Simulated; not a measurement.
# BaTe: stress in a strained cell

BaTe is deformed so: equal xx and yy strain of -1 %. What stress and forces result, by LAPW, PAW and all-electron datasets made for the crystal?

Method: DFT PBEsol, scalar-relativistic.

### 1 The structure to begin with

The structure is cubic, space group Fm-3m (No. 225). The conventional cell has a = 6.820 Å, b = 6.820 Å, c = 6.820 Å, α = 90.00°, β = 90.00°, γ = 90.00°. Ba (site symmetry m-3m) has 6 Te at 3.41 Å as nearest neighbours. Te (site symmetry m-3m) has 6 Ba at 3.41 Å as nearest neighbours.

As a file:

```xyz
2
Lattice="0.0000 3.4100 3.4100 3.4100 0.0000 3.4100 3.4100 3.4100 0.0000" Properties=species:S:1:pos:R:3 pbc="T T T"
Ba    0.0000    0.0000    0.0000
Te    3.4100    3.4100    3.4100
```

Atoms are numbered in the order of the input: Ba1, Te2.

### 2 The deformed structure

Space group Fm-3m before, I4/mmm after.

### 3 All-electron LAPW

input.yaml

```yaml
crystal:
  lattice:
    - [0.0, 3.3759, 3.41]
    - [3.3759, 0.0, 3.41]
    - [3.3759, 3.3759, 0.0]
  atoms:
    - { symbol: Ba, position: [0.0, 0.0, 0.0] }
    - { symbol: Te, position: [0.5, 0.5, 0.5] }
kpoints:
  mp_grid: { grid: [10, 10, 10] }
  band_path:
    path:
      - [0.0, 0.0, 0.0]
      - [0.0, 0.5, 0.5]
      - [0.25, 0.75, 0.5]
      - [0.0, 0.5, 0.0]
      - [0.0, 0.0, 0.0]
      - [0.5, 0.5, 0.0]
      - [0.3725125, 0.6274875, 0.0]
      - [-0.3725125, 0.3725125, 0.0]
      - [0.0, 0.0, 0.0]
    npoints: 5
scf:
  occupations: { method: fermi_dirac, width: 0.05 }
hamiltonian:
  xc: pbesol
  pseudopotentials: { kind: all_electron, lapw: { basis_error: 0.00025 } }
output:
  forces: true
  stress: true
  eigenvalues: true
```

On the command line:

```
$ dft run input.yaml --threads 1 --pin off --max-ram 3072MiB --backend cpu --events-out ev --progress --plain --runs-dir out
```

Log (excerpt; [...] marks lines left out):

```text
LAPW: plane waves up to 6.586 Å⁻¹, error target 2.5e-4 eV per atom; small_component_spin mean_spin; Te in spheres of 1.721 Å, 24 of its electrons in bands, Dirac shells []; Ba in spheres of 1.654 Å, 28 of its electrons in bands, Dirac shells []
[...]
Pseudopotentials: kind: all_electron
Pseudopotential: Ba, LAPW, valence charge 28, Koelling and Harmon's equation, gaussian nucleus
Pseudopotential: Te, LAPW, valence charge 24, Koelling and Harmon's equation, gaussian nucleus
Functional definition: PBEsol
[...]
Crystal: 2 atoms, lattice volume = 77.725 Å³
Basis set: ecut = 165.2796278935474 eV, 347 PW (Γ), exchange–correlation at level 2
Bands: 32, of which v1, the nominal top of the filled ones, is band 26 counted from 1 (25 counted from 0)
Symmetry: 16 space group operations
Space group: I4/mmm (ITA 139), of the structure as read, at distance tolerance 4.3e-5 Å
k-points: 102 of 1000
[...]
SCF iter   1: F=—  HF=-406094.935028 eV  |F-HF|=—  |Δ(HF+E_count)|=         —  Δρ=1.38e-2  dr2=3.53e-1  ethr=6.79e-4  ⟨swp⟩=2.6  Hψ=20727  notcnv=0
[...]
the basis was enlarged: its passes take 155.0 KiB over the memory plan, 1 of 1 planned eigensolver slots
[...]
SCF iter   6: F=-406094.864289 eV  HF=-406094.864289 eV  |F-HF|=1.63e-9  |Δ(HF+E_count)|=   3.83e-6  Δρ=6.11e-6  dr2=1.92e-8  ethr=3.09e-9  ⟨swp⟩=3.0  Hψ=11110  notcnv=0
[...]
NSCF: frozen V_eff on 41 k-points
SCF converged after 6 iterations
Free energy (F): -406094.864289 eV
[...]
E sigma→0 (E₀):  -406094.864289 eV
Entropy (-TS):   -0.000000 eV (-0.000 meV/atom)
Fermi energy:    10.355073 eV
[...]
--- Forces (eV/Å), atoms counted from 1 ---
  atom   1  Ba     0.00000000     0.00000000     0.00000000
  atom   2  Te    -0.00000000     0.00000000     0.00000000
[...]
--- Stress (GPa, compression-positive) ---
        3.092608       0.000000       0.000000
        0.000000       3.092608      -0.000000
        0.000000      -0.000000       2.122548
  P = ⅓ Tr σ = 2.7693 GPa (27.693 kbar)
--- Band table (eV; the first three rows and the last of 102) ---
[...]
```

It took 28 s on 1 thread of Intel Xeon Platinum 8375C at 2.90GHz (Ice Lake), shared host; peak memory 0.54 GiB.

In short: pressure 2.77 GPa; gap 1.28 eV, indirect from Γ to X.

### 4 PAW on the default files

input.yaml

```yaml
crystal:
  lattice:
    - [0.0, 3.3759, 3.41]
    - [3.3759, 0.0, 3.41]
    - [3.3759, 3.3759, 0.0]
  atoms:
    - { symbol: Ba, position: [0.0, 0.0, 0.0] }
    - { symbol: Te, position: [0.5, 0.5, 0.5] }
kpoints:
  mp_grid: { grid: [10, 10, 10] }
scf:
  occupations: { method: fermi_dirac, width: 0.05 }
hamiltonian:
  xc: pbesol
  pseudopotentials: { kind: paw }
output:
  forces: true
  stress: true
  eigenvalues: true
  efg: { contact_densities: true }
```

On the command line:

```
$ dft run input.yaml --threads 1 --pin off --max-ram 3072MiB --backend cpu --events-out ev --progress --plain --runs-dir out
```

Log (excerpt; [...] marks lines left out):

```text
Te, Ba: output.efg is read without spin–orbit coupling, which moves field gradients at and beside such atoms by some per cent and up to a factor of two; PAW files take it under magnetization.noncollinear and magnetization.spin_orbit
[...]
Pseudopotentials: kind: paw
Pseudopotential: Ba, paw, valence charge 10, recommended cutoff 420 eV (normal)
Pseudopotential: Te, paw, valence charge 16, recommended cutoff 420 eV (normal)
[... 1 set-up line as earlier in the session ...]
[...]
Crystal: 2 atoms, lattice volume = 77.725 Å³
Basis set: ecut = 420 eV, 1467 PW (Γ), exchange–correlation on 72×72×64 points (8 copies of the dense FFT grid, shifted against one another)
Bands: 17, of which v1, the nominal top of the filled ones, is band 13 counted from 1 (12 counted from 0)
[... 2 set-up lines as earlier in the session ...]
[...]
  atom   1  Ba    -0.00000000     0.00000000    -0.00000000
  atom   2  Te     0.00000000    -0.00000000     0.00000000
[...]
--- Stress (GPa, compression-positive) ---
        3.087450       0.000000       0.000000
        0.000000       3.087450       0.000000
        0.000000       0.000000       2.117792
  P = ⅓ Tr σ = 2.7642 GPa (27.642 kbar)
--- PAW observables at the nuclei: V_zz in 10²¹ V/m², potentials from the cell's mean, atoms counted from 1 ---
  atom   1  Ba V_zz =    +1.168880   η = 0.0000   by run symmetry: allowed
            electrostatic potential = -9623.222249 V   contact ρ = 2062641.101900 e/Å³
  atom   2  Te V_zz =    +1.271925   η = 0.0000   by run symmetry: allowed
            electrostatic potential = -8648.322979 V   contact ρ = 1466626.141543 e/Å³
--- Band table (eV; the first three rows and the last of 102) ---
  k-point 0: bands = ["-27.6160", "-27.6144", "-27.6034", "-27.6034", "-27.6017", "-19.2879", "-4.4573", "-4.4573", "-4.4497", "-2.4176", "7.3059", "7.3418", "7.3418", "10.1691", "10.2392", "10.2392", "10.5552"]
[...]
```

Run time: 9.2 s. Hardware: 1 thread of Intel Xeon Platinum 8375C at 2.90GHz (Ice Lake), shared host; peak memory 0.53 GiB.

Result: pressure 2.76 GPa; gap on the k mesh 1.28 eV; Vzz Ba1 1.17 (η = 0.00), Te2 1.27 (η = 0.00) (10²¹ V/m²).

### 5 All-electron PAW on datasets made for the crystal

Edit input.yaml of step 4 so:

```diff
@@ -14,3 +14,3 @@
   xc: pbesol
-  pseudopotentials: { kind: paw }
+  pseudopotentials: { kind: all_electron, datasets: crystal }
 output:
```

On the command line:

```
$ dft run input.yaml --threads 1 --pin off --max-ram 3072MiB --backend cpu --events-out ev --progress --plain --runs-dir out
```

Log (excerpt; [...] marks lines left out):

```text
[...]
Te, Ba: output.efg is read without spin–orbit coupling, which moves field gradients at and beside such atoms by some per cent and up to a factor of two; PAW files take it under magnetization.noncollinear and magnetization.spin_orbit
[...]
[... 1 set-up line as earlier in the session ...]
Pseudopotential: Ba, paw, valence charge 10, recommended cutoff 260 eV (normal), Koelling and Harmon's equation, gaussian nucleus
Pseudopotential: Te, paw, valence charge 16, recommended cutoff 260 eV (normal), Koelling and Harmon's equation, gaussian nucleus
[... 1 set-up line as earlier in the session ...]
[...]
Crystal: 2 atoms, lattice volume = 77.725 Å³
Basis set: ecut = 260 eV, 733 PW (Γ), exchange–correlation on 54×54×54 points (8 copies of the dense FFT grid, shifted against one another)
Bands: 17, of which v1, the nominal top of the filled ones, is band 13 counted from 1 (12 counted from 0)
[...]
--- Forces (eV/Å), atoms counted from 1 ---
  atom   1  Ba    -0.00000000     0.00000000     0.00000000
  atom   2  Te     0.00000000     0.00000000    -0.00000000
[...]
--- Stress (GPa, compression-positive) ---
        3.092228       0.000000       0.000000
        0.000000       3.092228       0.000000
        0.000000       0.000000       2.122428
  P = ⅓ Tr σ = 2.7690 GPa (27.690 kbar)
--- PAW observables at the nuclei: V_zz in 10²¹ V/m², potentials from the cell's mean, atoms counted from 1 ---
  atom   1  Ba V_zz =    +1.178157   η = 0.0000   by run symmetry: allowed
            electrostatic potential = -9620.877499 V   contact ρ = 2062258.549801 e/Å³
  atom   2  Te V_zz =    +1.268517   η = 0.0000   by run symmetry: allowed
            electrostatic potential = -8646.347826 V   contact ρ = 1466451.989490 e/Å³
--- Band table (eV; the first three rows and the last of 102) ---
  k-point 0: bands = ["-25.2381", "-25.2370", "-25.2256", "-25.2256", "-25.2242", "-16.9184", "-2.0876", "-2.0876", "-2.0799", "-0.0464", "9.6767", "9.7125", "9.7125", "12.5394", "12.6095"]
[...]
```

It took 21 s on 1 thread of Intel Xeon Platinum 8375C at 2.90GHz (Ice Lake), shared host; peak memory 0.77 GiB.

This run gives: pressure 2.77 GPa; gap on the k mesh 1.28 eV; Vzz Ba1 1.18 (η = 0.00), Te2 1.27 (η = 0.00) (10²¹ V/m²).

### 6 Stress and forces compared

Stress (GPa, compression positive):

```tsv
method	xx	yy	zz	yz	xz	xy
LAPW	3.09	3.09	2.12	0.00	0.00	0.00
PAW	3.09	3.09	2.12	0.00	0.00	0.00
crystal datasets	3.09	3.09	2.12	0.00	0.00	0.00
```

| method | pressure (GPa) | gap on the k mesh (eV) | Vzz Ba1 (10²¹ V/m²) | Vzz Te2 (10²¹ V/m²) | SCF cycles, all passes |
| --- | --- | --- | --- | --- | --- |
| LAPW | 2.77 | 1.28 | – | – | 6 |
| PAW | 2.76 | 1.28 | 1.17 | 1.27 | 6 |
| crystal datasets | 2.77 | 1.28 | 1.18 | 1.27 | 8 |

### 7 What came out

| quantity | value |
| --- | --- |
| pressure | LAPW 2.77, PAW 2.76, crystal datasets 2.77 GPa |
| largest shear or deviatoric stress (LAPW) | 0.65 GPa |

The largest part of the stress beyond the pressure is 0.65 GPa in size, in the zz component; the atoms are carried along and not relaxed. No run of the undeformed cell stands beside it, so the pressure holds what the given cell had before the change. PAW: stress within 0.01 GPa of LAPW. Crystal datasets: stress within 0.01 GPa of LAPW. Spin-orbit coupling is left out, though the cell holds Ba; in elements this heavy it can shift bands and gaps by tenths of an eV.
